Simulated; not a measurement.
# HfTaNO3 under changes of volume

One of the cells (11.160 Å³/atom); the others are scaled copies at fixed shape and fractional positions:

```
Ta Hf O N
1.0
     3.52345    0.00000    0.00000
     0.00000    3.58959    0.00000
     0.00000    0.00000    5.29425
Ta Hf O N
1 1 3 1
Direct
  0.50000 0.50000 0.76067
  0.00000 0.00000 0.23807
  0.00000 0.50000 0.05921
  0.50000 0.00000 0.43836
  0.00000 0.50000 0.57461
  0.50000 0.00000 0.92908
```

The cell comes from a database or a generator and needn't be the stable form of this composition.

```yaml
Program: an electronic-structure code
Functional: PBE
Potentials_or_basis: built-in PAW
Cutoff: "420 eV (not typed: the program's choice for these potentials)"
k_mesh: 8 × 8 × 5
Occupations: fermi-dirac, width 0.05 eV
Spin: no spin polarisation
```

| volume (Å³/atom) | energy over the lowest point (meV/atom) | pressure (GPa) | gap on the mesh (eV) | largest force (eV/Å) |
| --- | --- | --- | --- | --- |
| 10.490 | 37.54 | 18.6 | 2.03 | 0.598 |
| 10.714 | ? | ? | ? | ? |
| 10.937 | 4.21 | 5.8 | 1.95 | 0.262 |
| 11.160 | 0.00 | 0.3 | 1.91 | 0.159 |
| 11.383 | 3.05 | -4.6 | 1.87 | 0.322 |
| 11.606 | 12.63 | -9.1 | 1.83 | 0.472 |
| 11.830 | 28.09 | -13.1 | 1.80 | 0.611 |

What does the run at 10.714 Å³/atom give?

Energy over the lowest point 16.39 meV/atom; pressure 11.9 GPa; gap on the mesh 1.99 eV; largest force 0.424 eV/Å.

Worked out: A Birch-Murnaghan fit of order 3 (a polynomial in V^(-2/3)) to the other rows has its minimum at 11.17 Å³/atom with B0 = V·E''(V) = 258 GPa and B' = 4.2 at fixed shape and positions, which overstates the stiffness. It gives 16.37 meV/atom at 10.714 Å³/atom, against the run's 16.39, and -dE/dV = 11.8 GPa, against 11.9. A straight line through the other rows of the gap, of slope -1.94 eV per unit of ln V, gives 1.99 eV, against the run's 1.99.

Energies are extrapolated to zero smearing.

Caveats: odd divisions of the mesh miss points on the zone boundary, where band edges often lie, so the gap on the mesh can be too wide; spin-orbit coupling is left out, which moves the levels of the heavy elements.

A mesh can miss the band edges.

Run times: 7 timed runs behind this (PBE single point; inputs of 6 atoms) needed 9.4 to 15 s of wall time each (median 12 s), on one thread of Intel Xeon at 2.3 GHz. Launch command: `dft run input.yaml --threads 1 --pin off --max-ram 3584MiB --backend cpu --events-out ev --progress --plain --runs-dir out`. The hosts were shared, so the times are rough. The program was a development build.
